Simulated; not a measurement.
**CH2Ga (doublet): wB97M-V, B2PLYP, RPA-PBE over vertical spin and charge gaps and displaced geometries, cc-pVDZ**

How well do these functionals follow the top wave-function level for CH2Ga (doublet) over vertical spin and charge gaps and displaced geometries?

The runs use an electronic-structure code, Gaussian basis; cc-pVDZ, all electrons in the functionals, frozen cores in the correlation of double hybrids and RPA.

The runs, in order: wB97M-V, B2PLYP, RPA-PBE, at charge 0, doublet; charge 0, quartet; charge 1, singlet; charge 1, triplet; displaced geometry v1; displaced geometry v2.

26 further runs of the same task are left out: 4 for a known fault of the program, 8 that didn't finish, 14 set aside as unsound or not needed.

## (1) The geometry

The geometry is a PBE0/def2-TZVP stationary point (not a proven minimum). No spin-orbit coupling is included. The filled d shell of Ga may be among the frozen orbitals whatever the setting's name suggests; the logs give the count.

4 atoms, charge 0, spin multiplicity 2.

Atoms are counted from 1 here; the program's logs count them from 0.

Bond lengths: C1–Ga2 2.015 Å, C1–H3 1.094 Å, C1–H4 1.094 Å. Angles: Ga2–C1–H3 124.7°, Ga2–C1–H4 124.7°, H3–C1–H4 110.7°.

No dispersion term is added; wB97M-V holds VV10 nonlocal correlation.

The geometry shown and the zero of energy belong to the point charge 0, doublet. The yardstick, UCCSDT(Q), and other wave-function levels (R restricted, U unrestricted, valence and pair active spaces) come from earlier runs.

## (2) wB97M-V, charge 0, doublet

File in.yaml:

```yaml
crystal:
  periodic: [false, false, false]
  atoms:
    - {symbol: C, position_ang: [0.000000, 0.000000, 1.662466]}
    - {symbol: Ga, position_ang: [0.000000, 0.000000, -0.352437]}
    - {symbol: H, position_ang: [0.000000, -0.899709, 2.284663]}
    - {symbol: H, position_ang: [0.000000, 0.899710, 2.284663]}
basis:
  gaussian: {orbitals: cc-pVDZ}
magnetization: {spin_polarized: true, initial_magnetization: 1}
hamiltonian: {xc: {name: wB97M-V}}
output: {orbitals: {seedname: orbitals}}
```

On the command line:

```console
> dft run in.yaml --threads 1 --pin off --events-out ev --progress --plain --max-ram 2393MiB
```

Standard output, shortened:

```text
Functional definition: wB97M-V
  name "wB97M-V"
  cite "Mardirossian & Head-Gordon, J. Chem. Phys. 144, 214110 (2016) doi:10.1063/1.4952647"
  cite "Becke, J. Chem. Phys. 107, 8554 (1997) doi:10.1063/1.475007"
  cite "Vydrov & Van Voorhis, J. Chem. Phys. 133, 244103 (2010) doi:10.1063/1.3521275"
  # Of w^i u^j: cxij and so on, Table III.
[...]
  gx(w, u) = 1 - cx + cx01*u + cx10*w
  gss(w, u) = css00 + css04*u^4 + css10*w + css20*w^2 + css43*w^4*u^3
  gos(w, u) = cos00 + cos10*w + (cos20 + cos21*u)*w^2 + (cos60 + cos61*u)*w^6
[...]
      + integral(e_c_pw_mod_opposite_spin*gos(b97_w_opposite, b97_u_opposite)) + vv10(b, c)
543 factors; integrals over basis functions are off by at most 1.2e-3 eV
161 factors; integrals over basis functions are off by at most 8.2e-6 eV
[...]
mean field -53440.98494254 eV, -1963.9199730379 hartree, gradient 1.9e-5 eV, S^2 0.753002; 2 other end points of the search recorded, 0 dependent functions left out
reference -53440.98497592 eV, -1963.9199742643 hartree; 20, 19 occupied and 31, 32 virtual orbitals, 543 factors
Total energy: -53440.98497592 eV, -1963.9199742643 hartree
```

It took 29 s on 1 thread of Arm Neoverse N1, shared host.

From the report: ⟨S²⟩ of the determinant 0.753 (pure doublet: 0.75).

## (3) wB97M-V, charge 0, quartet

in.yaml: that of step 2 with these lines changed.

```diff
@@ -9,3 +9,3 @@
   gaussian: {orbitals: cc-pVDZ}
-magnetization: {spin_polarized: true, initial_magnetization: 1}
+magnetization: {spin_polarized: true, initial_magnetization: 3}
 hamiltonian: {xc: {name: wB97M-V}}
```

The command is unchanged.

Standard output, shortened:

```text
Functional definition: wB97M-V
  name "wB97M-V"
  cite "Mardirossian & Head-Gordon, J. Chem. Phys. 144, 214110 (2016) doi:10.1063/1.4952647"
  cite "Becke, J. Chem. Phys. 107, 8554 (1997) doi:10.1063/1.475007"
  cite "Vydrov & Van Voorhis, J. Chem. Phys. 133, 244103 (2010) doi:10.1063/1.3521275"
  # Of w^i u^j: cxij and so on, Table III.
[...]
  gx(w, u) = 1 - cx + cx01*u + cx10*w
  gss(w, u) = css00 + css04*u^4 + css10*w + css20*w^2 + css43*w^4*u^3
  gos(w, u) = cos00 + cos10*w + (cos20 + cos21*u)*w^2 + (cos60 + cos61*u)*w^6
[...]
      + integral(e_c_pw_mod_opposite_spin*gos(b97_w_opposite, b97_u_opposite)) + vv10(b, c)
543 factors; integrals over basis functions are off by at most 1.2e-3 eV
161 factors; integrals over basis functions are off by at most 8.2e-6 eV
[...]
mean field -53438.55008919 eV, -1963.8304938275 hartree, gradient 2.3e-5 eV, S^2 3.757753; 1 other end points of the search recorded, 0 dependent functions left out
reference -53438.55012136 eV, -1963.8304950098 hartree; 21, 18 occupied and 30, 33 virtual orbitals, 543 factors
Total energy: -53438.55012136 eV, -1963.8304950098 hartree
```

Wall time 16 s (1 thread of Arm Neoverse N1, shared host).

From the report: ⟨S²⟩ of the determinant 3.758 (pure quartet: 3.75).

From charge 0, doublet: +2.435 eV.

## (4) wB97M-V, charge 1, singlet

in.yaml: that of step 3 with these lines changed.

```diff
@@ -9,3 +9,4 @@
   gaussian: {orbitals: cc-pVDZ}
-magnetization: {spin_polarized: true, initial_magnetization: 3}
+total_charge: 1
+magnetization: {spin_polarized: true, initial_magnetization: 0}
 hamiltonian: {xc: {name: wB97M-V}}
```

The command is unchanged.

Standard output, shortened:

```text
Functional definition: wB97M-V
  name "wB97M-V"
  cite "Mardirossian & Head-Gordon, J. Chem. Phys. 144, 214110 (2016) doi:10.1063/1.4952647"
  cite "Becke, J. Chem. Phys. 107, 8554 (1997) doi:10.1063/1.475007"
  cite "Vydrov & Van Voorhis, J. Chem. Phys. 133, 244103 (2010) doi:10.1063/1.3521275"
  # Of w^i u^j: cxij and so on, Table III.
[...]
  gx(w, u) = 1 - cx + cx01*u + cx10*w
  gss(w, u) = css00 + css04*u^4 + css10*w + css20*w^2 + css43*w^4*u^3
  gos(w, u) = cos00 + cos10*w + (cos20 + cos21*u)*w^2 + (cos60 + cos61*u)*w^6
[...]
      + integral(e_c_pw_mod_opposite_spin*gos(b97_w_opposite, b97_u_opposite)) + vv10(b, c)
543 factors; integrals over basis functions are off by at most 1.2e-3 eV
161 factors; integrals over basis functions are off by at most 8.2e-6 eV
[...]
mean field -53432.48244157 eV, -1963.6075118904 hartree, gradient 4.3e-6 eV, S^2 1.005916; 5 other end points of the search recorded, 0 dependent functions left out
reference -53432.48247677 eV, -1963.6075131837 hartree; 19, 19 occupied and 32, 32 virtual orbitals, 543 factors
Total energy: -53432.48247677 eV, -1963.6075131837 hartree
```

It took 56 s on 1 thread of Arm Neoverse N1, shared host.

From the report: ⟨S²⟩ of the determinant 1.006 (pure singlet: 0.00). The determinant is far from a pure spin state, so its energy mixes those of several spin states (harmless only where they are near-degenerate, as at dissociation).

From charge 0, doublet: +8.502 eV.

## (5) wB97M-V, charge 1, triplet

in.yaml: that of step 4 with these lines changed.

```diff
@@ -10,4 +10,4 @@
 total_charge: 1
-magnetization: {spin_polarized: true, initial_magnetization: 0}
+magnetization: {spin_polarized: true, initial_magnetization: 2}
 hamiltonian: {xc: {name: wB97M-V}}
-output: {orbitals: {seedname: orbitals}}
+output: {forces: true, orbitals: {seedname: orbitals}}
```

The command is unchanged.

Standard output, shortened:

```text
Functional definition: wB97M-V
  name "wB97M-V"
  cite "Mardirossian & Head-Gordon, J. Chem. Phys. 144, 214110 (2016) doi:10.1063/1.4952647"
  cite "Becke, J. Chem. Phys. 107, 8554 (1997) doi:10.1063/1.475007"
  cite "Vydrov & Van Voorhis, J. Chem. Phys. 133, 244103 (2010) doi:10.1063/1.3521275"
  # Of w^i u^j: cxij and so on, Table III.
[...]
  gx(w, u) = 1 - cx + cx01*u + cx10*w
  gss(w, u) = css00 + css04*u^4 + css10*w + css20*w^2 + css43*w^4*u^3
  gos(w, u) = cos00 + cos10*w + (cos20 + cos21*u)*w^2 + (cos60 + cos61*u)*w^6
[...]
      + integral(e_c_pw_mod_opposite_spin*gos(b97_w_opposite, b97_u_opposite)) + vv10(b, c)
543 factors; integrals over basis functions are off by at most 1.2e-3 eV
161 factors; integrals over basis functions are off by at most 8.2e-6 eV
[...]
mean field -53432.78625572 eV, -1963.6186768543 hartree, gradient 4.2e-5 eV, S^2 2.011904; 0 other end points of the search recorded, 0 dependent functions left out
[...]
reference -53432.78629064 eV, -1963.6186781376 hartree; 20, 18 occupied and 31, 33 virtual orbitals, 543 factors
Total energy: -53432.78629064 eV, -1963.6186781376 hartree
Atom 0 at     0.000000     0.000000     1.662466 Å, force    -0.000000    -0.000000     0.541877 eV/Å
Atom 1 at     0.000000     0.000000    -0.352437 Å, force    -0.000000     0.000000     0.562039 eV/Å
Atom 2 at     0.000000    -0.899709     2.284663 Å, force    -0.000000    -0.622340    -0.551958 eV/Å
Atom 3 at     0.000000     0.899710     2.284663 Å, force     0.000000     0.622340    -0.551958 eV/Å
Dipole moment:    -0.000000     0.000000     0.070919 e Å
```

Wall time 16 s (1 thread of Arm Neoverse N1, shared host).

From the report: ⟨S²⟩ of the determinant 2.012 (pure triplet: 2.00).

From charge 0, doublet: +8.199 eV.

## (6) wB97M-V, displaced geometry v1

File in.yaml:

```yaml
crystal:
  periodic: [false, false, false]
  atoms:
    - {symbol: C, position_ang: [0.000796, 0.013156, 1.672686]}
    - {symbol: Ga, position_ang: [-0.000037, -0.002987, -0.353370]}
    - {symbol: H, position_ang: [0.047927, -0.843386, 2.241117]}
    - {symbol: H, position_ang: [-0.054850, 0.893219, 2.270920]}
basis:
  gaussian: {orbitals: cc-pVDZ}
magnetization: {spin_polarized: true, initial_magnetization: 1}
hamiltonian: {xc: {name: wB97M-V}}
output: {forces: true, orbitals: {seedname: orbitals}}
```

Launched as before.

Standard output, shortened:

```text
Functional definition: wB97M-V
  name "wB97M-V"
  cite "Mardirossian & Head-Gordon, J. Chem. Phys. 144, 214110 (2016) doi:10.1063/1.4952647"
  cite "Becke, J. Chem. Phys. 107, 8554 (1997) doi:10.1063/1.475007"
  cite "Vydrov & Van Voorhis, J. Chem. Phys. 133, 244103 (2010) doi:10.1063/1.3521275"
  # Of w^i u^j: cxij and so on, Table III.
[...]
  gx(w, u) = 1 - cx + cx01*u + cx10*w
  gss(w, u) = css00 + css04*u^4 + css10*w + css20*w^2 + css43*w^4*u^3
  gos(w, u) = cos00 + cos10*w + (cos20 + cos21*u)*w^2 + (cos60 + cos61*u)*w^6
[...]
      + integral(e_c_pw_mod_opposite_spin*gos(b97_w_opposite, b97_u_opposite)) + vv10(b, c)
542 factors; integrals over basis functions are off by at most 1.1e-3 eV
161 factors; integrals over basis functions are off by at most 8.4e-6 eV
[...]
mean field -53440.85701091 eV, -1963.9152716369 hartree, gradient 3.1e-5 eV, S^2 0.752882; 2 other end points of the search recorded, 0 dependent functions left out
[...]
reference -53440.85704417 eV, -1963.9152728591 hartree; 20, 19 occupied and 31, 32 virtual orbitals, 542 factors
Total energy: -53440.85704417 eV, -1963.9152728591 hartree
Atom 0 at     0.000796     0.013156     1.672686 Å, force    -0.073329     1.371976    -2.629476 eV/Å
Atom 1 at    -0.000037    -0.002987    -0.353370 Å, force     0.000574     0.020291     0.130197 eV/Å
Atom 2 at     0.047927    -0.843386     2.241117 Å, force     0.139860    -2.493940     1.725842 eV/Å
Atom 3 at    -0.054850     0.893219     2.270920 Å, force    -0.067106     1.101673     0.773437 eV/Å
Dipole moment:    -0.000426    -0.000647     0.179322 e Å
```

It took 17 s on 1 thread of Arm Neoverse N1, shared host.

From the report: ⟨S²⟩ of the determinant 0.753 (pure doublet: 0.75).

From charge 0, doublet: +0.128 eV.

## (7) wB97M-V, displaced geometry v2

File in.yaml:

```yaml
crystal:
  periodic: [false, false, false]
  atoms:
    - {symbol: C, position_ang: [0.138385, -0.005727, 1.652512]}
    - {symbol: Ga, position_ang: [-0.026489, 0.002647, -0.350797]}
    - {symbol: H, position_ang: [0.050131, -0.929486, 2.278123]}
    - {symbol: H, position_ang: [0.133240, 0.814663, 2.296337]}
basis:
  gaussian: {orbitals: cc-pVDZ}
magnetization: {spin_polarized: true, initial_magnetization: 1}
hamiltonian: {xc: {name: wB97M-V}}
output: {orbitals: {seedname: orbitals}}
```

The command is unchanged.

Standard output, shortened:

```text
Functional definition: wB97M-V
  name "wB97M-V"
  cite "Mardirossian & Head-Gordon, J. Chem. Phys. 144, 214110 (2016) doi:10.1063/1.4952647"
  cite "Becke, J. Chem. Phys. 107, 8554 (1997) doi:10.1063/1.475007"
  cite "Vydrov & Van Voorhis, J. Chem. Phys. 133, 244103 (2010) doi:10.1063/1.3521275"
  # Of w^i u^j: cxij and so on, Table III.
[...]
  gx(w, u) = 1 - cx + cx01*u + cx10*w
  gss(w, u) = css00 + css04*u^4 + css10*w + css20*w^2 + css43*w^4*u^3
  gos(w, u) = cos00 + cos10*w + (cos20 + cos21*u)*w^2 + (cos60 + cos61*u)*w^6
[...]
      + integral(e_c_pw_mod_opposite_spin*gos(b97_w_opposite, b97_u_opposite)) + vv10(b, c)
542 factors; integrals over basis functions are off by at most 1.2e-3 eV
161 factors; integrals over basis functions are off by at most 7.1e-6 eV
[...]
mean field -53440.90667026 eV, -1963.9170965844 hartree, gradient 4.1e-5 eV, S^2 0.753938; 2 other end points of the search recorded, 0 dependent functions left out
reference -53440.90670367 eV, -1963.9170978122 hartree; 20, 19 occupied and 31, 32 virtual orbitals, 542 factors
Total energy: -53440.90670367 eV, -1963.9170978122 hartree
```

It took 17 s on 1 thread of Arm Neoverse N1, shared host.

From the report: ⟨S²⟩ of the determinant 0.754 (pure doublet: 0.75).

From charge 0, doublet: +0.078 eV.

## (8) B2PLYP, charge 0, doublet

File in.yaml:

```yaml
crystal:
  periodic: [false, false, false]
  atoms:
    - {symbol: C, position_ang: [0.000000, 0.000000, 1.662466]}
    - {symbol: Ga, position_ang: [0.000000, 0.000000, -0.352437]}
    - {symbol: H, position_ang: [0.000000, -0.899709, 2.284663]}
    - {symbol: H, position_ang: [0.000000, 0.899710, 2.284663]}
basis:
  gaussian: {orbitals: cc-pVDZ}
magnetization: {spin_polarized: true, initial_magnetization: 1}
hamiltonian: {xc: {name: B2PLYP}}
correlation: {electrons: outside_noble_gas}
```

Launched as before.

Standard output, shortened:

```text
Functional definition: B2PLYP
  name "B2PLYP"
  cite "Grimme, J. Chem. Phys. 124, 034108 (2006) doi:10.1063/1.2148954"
  cite "Becke, Phys. Rev. A 38, 3098 (1988) doi:10.1103/PhysRevA.38.3098"
  cite "Lee, Yang & Parr, Phys. Rev. B 37, 785 (1988) doi:10.1103/PhysRevB.37.785"
[...]
543 factors; integrals over basis functions are off by at most 1.2e-3 eV
[...]
mean field -53430.38998819 eV, -1963.5306156467 hartree, gradient 1.9e-6 eV, S^2 0.755545; 8 other end points of the search recorded, 0 dependent functions left out
15 core orbitals not correlated: weight in the atoms' cores, before any rotation towards them, 0.991 or more for the frozen orbitals, at most 0.006 for the correlated occupied ones
reference -53430.39010694 eV, -1963.5306200110 hartree; 5, 4 occupied and 31, 32 virtual orbitals, 543 factors
second order -5.47928307 eV of doubles, -0.00000000 eV of singles
Total energy: -53431.86951337 eV, -1963.5849871945 hartree
```

Run time: 16 s. Hardware: 1 thread of Arm Neoverse N1, shared host.

From the report: ⟨S²⟩ of the determinant 0.756 (pure doublet: 0.75).

## (9) B2PLYP, charge 0, quartet

in.yaml: that of step 8 with these lines changed.

```diff
@@ -9,3 +9,3 @@
   gaussian: {orbitals: cc-pVDZ}
-magnetization: {spin_polarized: true, initial_magnetization: 1}
+magnetization: {spin_polarized: true, initial_magnetization: 3}
 hamiltonian: {xc: {name: B2PLYP}}
```

Same command.

Standard output, shortened:

```text
Functional definition: B2PLYP
  name "B2PLYP"
  cite "Grimme, J. Chem. Phys. 124, 034108 (2006) doi:10.1063/1.2148954"
  cite "Becke, Phys. Rev. A 38, 3098 (1988) doi:10.1103/PhysRevA.38.3098"
  cite "Lee, Yang & Parr, Phys. Rev. B 37, 785 (1988) doi:10.1103/PhysRevB.37.785"
[...]
543 factors; integrals over basis functions are off by at most 1.2e-3 eV
[...]
mean field -53428.20381596 eV, -1963.4502752991 hartree, gradient 3.3e-6 eV, S^2 3.762722; 2 other end points of the search recorded, 0 dependent functions left out
15 core orbitals not correlated: weight in the atoms' cores, before any rotation towards them, 0.993 or more for the frozen orbitals, at most 0.008 for the correlated occupied ones
reference -53428.20393756 eV, -1963.4502797679 hartree; 6, 3 occupied and 30, 33 virtual orbitals, 543 factors
second order -4.91017194 eV of doubles, -0.00000000 eV of singles
Total energy: -53429.52968398 eV, -1963.4990000504 hartree
```

It took 4.3 s on 1 thread of Arm Neoverse N1, shared host.

From the report: ⟨S²⟩ of the determinant 3.763 (pure quartet: 3.75).

From charge 0, doublet: +2.340 eV.

## (10) B2PLYP, charge 1, singlet

in.yaml: that of step 9 with these lines changed.

```diff
@@ -9,3 +9,4 @@
   gaussian: {orbitals: cc-pVDZ}
-magnetization: {spin_polarized: true, initial_magnetization: 3}
+total_charge: 1
+magnetization: {spin_polarized: true, initial_magnetization: 0}
 hamiltonian: {xc: {name: B2PLYP}}
```

Launched as before.

Standard output, shortened:

```text
Functional definition: B2PLYP
  name "B2PLYP"
  cite "Grimme, J. Chem. Phys. 124, 034108 (2006) doi:10.1063/1.2148954"
  cite "Becke, Phys. Rev. A 38, 3098 (1988) doi:10.1103/PhysRevA.38.3098"
  cite "Lee, Yang & Parr, Phys. Rev. B 37, 785 (1988) doi:10.1103/PhysRevB.37.785"
[...]
543 factors; integrals over basis functions are off by at most 1.2e-3 eV
[...]
mean field -53422.26075183 eV, -1963.2318717207 hartree, gradient 1.3e-6 eV, S^2 1.013546; 9 other end points of the search recorded, 0 dependent functions left out
15 core orbitals not correlated: weight in the atoms' cores, before any rotation towards them, 0.995 or more for the frozen orbitals, at most 0.003 for the correlated occupied ones
reference -53422.26087079 eV, -1963.2318760926 hartree; 4, 4 occupied and 32, 32 virtual orbitals, 543 factors
second order -4.70401731 eV of doubles, -0.00000000 eV of singles
Total energy: -53423.53095546 eV, -1963.2785508434 hartree
```

Wall time 26 s (1 thread of Arm Neoverse N1, shared host).

From the report: ⟨S²⟩ of the determinant 1.014 (pure singlet: 0.00). The determinant is far from a pure spin state, so its energy mixes those of several spin states (harmless only where they are near-degenerate, as at dissociation).

From charge 0, doublet: +8.339 eV.

## (11) B2PLYP, charge 1, triplet

in.yaml: that of step 10 with these lines changed.

```diff
@@ -10,3 +10,3 @@
 total_charge: 1
-magnetization: {spin_polarized: true, initial_magnetization: 0}
+magnetization: {spin_polarized: true, initial_magnetization: 2}
 hamiltonian: {xc: {name: B2PLYP}}
```

Same command.

Standard output, shortened:

```text
Functional definition: B2PLYP
  name "B2PLYP"
  cite "Grimme, J. Chem. Phys. 124, 034108 (2006) doi:10.1063/1.2148954"
  cite "Becke, Phys. Rev. A 38, 3098 (1988) doi:10.1103/PhysRevA.38.3098"
  cite "Lee, Yang & Parr, Phys. Rev. B 37, 785 (1988) doi:10.1103/PhysRevB.37.785"
[...]
543 factors; integrals over basis functions are off by at most 1.2e-3 eV
[...]
mean field -53422.56728785 eV, -1963.2431367119 hartree, gradient 9.1e-6 eV, S^2 2.020094; 2 other end points of the search recorded, 0 dependent functions left out
15 core orbitals not correlated: weight in the atoms' cores, before any rotation towards them, 0.995 or more for the frozen orbitals, at most 0.006 for the correlated occupied ones
reference -53422.56740670 eV, -1963.2431410794 hartree; 5, 3 occupied and 31, 33 virtual orbitals, 543 factors
second order -4.61368682 eV of doubles, -0.00000000 eV of singles
Total energy: -53423.81310214 eV, -1963.2889195424 hartree
```

It took 4.7 s on 1 thread of Arm Neoverse N1, shared host.

From the report: ⟨S²⟩ of the determinant 2.020 (pure triplet: 2.00).

From charge 0, doublet: +8.056 eV.

## (12) B2PLYP, displaced geometry v1

File in.yaml:

```yaml
crystal:
  periodic: [false, false, false]
  atoms:
    - {symbol: C, position_ang: [0.000796, 0.013156, 1.672686]}
    - {symbol: Ga, position_ang: [-0.000037, -0.002987, -0.353370]}
    - {symbol: H, position_ang: [0.047927, -0.843386, 2.241117]}
    - {symbol: H, position_ang: [-0.054850, 0.893219, 2.270920]}
basis:
  gaussian: {orbitals: cc-pVDZ}
magnetization: {spin_polarized: true, initial_magnetization: 1}
hamiltonian: {xc: {name: B2PLYP}}
correlation: {electrons: outside_noble_gas}
```

Launched as before.

Standard output, shortened:

```text
Functional definition: B2PLYP
  name "B2PLYP"
  cite "Grimme, J. Chem. Phys. 124, 034108 (2006) doi:10.1063/1.2148954"
  cite "Becke, Phys. Rev. A 38, 3098 (1988) doi:10.1103/PhysRevA.38.3098"
  cite "Lee, Yang & Parr, Phys. Rev. B 37, 785 (1988) doi:10.1103/PhysRevB.37.785"
[...]
542 factors; integrals over basis functions are off by at most 1.1e-3 eV
[...]
mean field -53430.27590834 eV, -1963.5264232895 hartree, gradient 2.0e-6 eV, S^2 0.755302; 6 other end points of the search recorded, 0 dependent functions left out
15 core orbitals not correlated: weight in the atoms' cores, before any rotation towards them, 0.991 or more for the frozen orbitals, at most 0.006 for the correlated occupied ones
reference -53430.27602752 eV, -1963.5264276696 hartree; 5, 4 occupied and 31, 32 virtual orbitals, 542 factors
second order -5.42362352 eV of doubles, -0.00000000 eV of singles
Total energy: -53431.74040587 eV, -1963.5802425814 hartree
```

It took 9.5 s on 1 thread of Arm Neoverse N1, shared host.

From the report: ⟨S²⟩ of the determinant 0.755 (pure doublet: 0.75).

From charge 0, doublet: +0.129 eV.

## (13) B2PLYP, displaced geometry v2

File in.yaml:

```yaml
crystal:
  periodic: [false, false, false]
  atoms:
    - {symbol: C, position_ang: [0.138385, -0.005727, 1.652512]}
    - {symbol: Ga, position_ang: [-0.026489, 0.002647, -0.350797]}
    - {symbol: H, position_ang: [0.050131, -0.929486, 2.278123]}
    - {symbol: H, position_ang: [0.133240, 0.814663, 2.296337]}
basis:
  gaussian: {orbitals: cc-pVDZ}
magnetization: {spin_polarized: true, initial_magnetization: 1}
hamiltonian: {xc: {name: B2PLYP}}
correlation: {electrons: outside_noble_gas}
```

The command is unchanged.

Standard output, shortened:

```text
Functional definition: B2PLYP
  name "B2PLYP"
  cite "Grimme, J. Chem. Phys. 124, 034108 (2006) doi:10.1063/1.2148954"
  cite "Becke, Phys. Rev. A 38, 3098 (1988) doi:10.1103/PhysRevA.38.3098"
  cite "Lee, Yang & Parr, Phys. Rev. B 37, 785 (1988) doi:10.1103/PhysRevB.37.785"
[...]
542 factors; integrals over basis functions are off by at most 1.2e-3 eV
[...]
mean field -53430.31273609 eV, -1963.5277766846 hartree, gradient 8.5e-6 eV, S^2 0.757446; 6 other end points of the search recorded, 0 dependent functions left out
15 core orbitals not correlated: weight in the atoms' cores, before any rotation towards them, 0.991 or more for the frozen orbitals, at most 0.007 for the correlated occupied ones
reference -53430.31285427 eV, -1963.5277810277 hartree; 5, 4 occupied and 31, 32 virtual orbitals, 542 factors
second order -5.46344345 eV of doubles, -0.00000000 eV of singles
Total energy: -53431.78798400 eV, -1963.5819910455 hartree
```

Run time: 9.5 s. Hardware: 1 thread of Arm Neoverse N1, shared host.

From the report: ⟨S²⟩ of the determinant 0.757 (pure doublet: 0.75).

From charge 0, doublet: +0.082 eV.

(Part 1 of 2 ends here.)
